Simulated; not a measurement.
**Ti⁴⁺ in [Ar]: an all-electron calculation**

Wanted: eigenvalues, radial structure and energy terms of the titanium ion Ti4+.

Program: a radial shooting solver on a logarithmic mesh, Libxc functionals. Level of theory: scalar-relativistic Kohn-Sham, PBE, spin-polarised, spherical densities, finite nucleus. These are calculated values, not measurements, unless marked.

## (1) Starting point

| Quantity | Value |
| --- | --- |
| element | titanium (Z = 22) |
| charge | +4 |
| electrons | 18 |
| configuration | [Ar] |
| nuclear rms radius | 3.5921 fm |

The outer shells:

Ti⁴⁺
```
[Ne] core
3s [↑↓]
3p [↑↓][↑↓][↑↓]
```

## (2) The calculation

Input:

```text
Z 22
configuration [Ar] 4s0 3d0
relativity scalar-relativistic
functional pbe,pbe
spin polarised
nucleus finite rms 3.5921 fm
c 137.035999084
```

Started as:

```sh
$ python run_ks.py task.json out
```

The same process makes all the runs of this session.

What does the calculation give?

The runs gave:

```
                        quantity                   value
                    total energy      -850.21287 hartree
exchange-correlation share of it                  4.76 %
                            −T/E                  1.0086
          highest occupied level          3p, -89.413 eV
    most extended occupied level  3p up, <r> = 1.03 bohr
 radius at density 0.001 e/bohr³               2.52 bohr
    maxima of the radial density                       3
         ionisation energy, NIST         99.30 (exp.) eV
```

**Reading.** The radial density shows 3 maxima for 3 occupied principal shells. −T/E is 1.009: with relativity the kinetic term as defined here no longer equals −E. Minus the highest eigenvalue, 89.413 eV, is 90 % of the tabulated ionisation energy (99.30 eV). 

**Sources of the measured values.**

NIST reports: ionisation energy of Ti⁴⁺ 99.299 ± 0.012 eV.

Run time: the run behind this took 0.13 s (wall time) on one thread (processor not recorded).
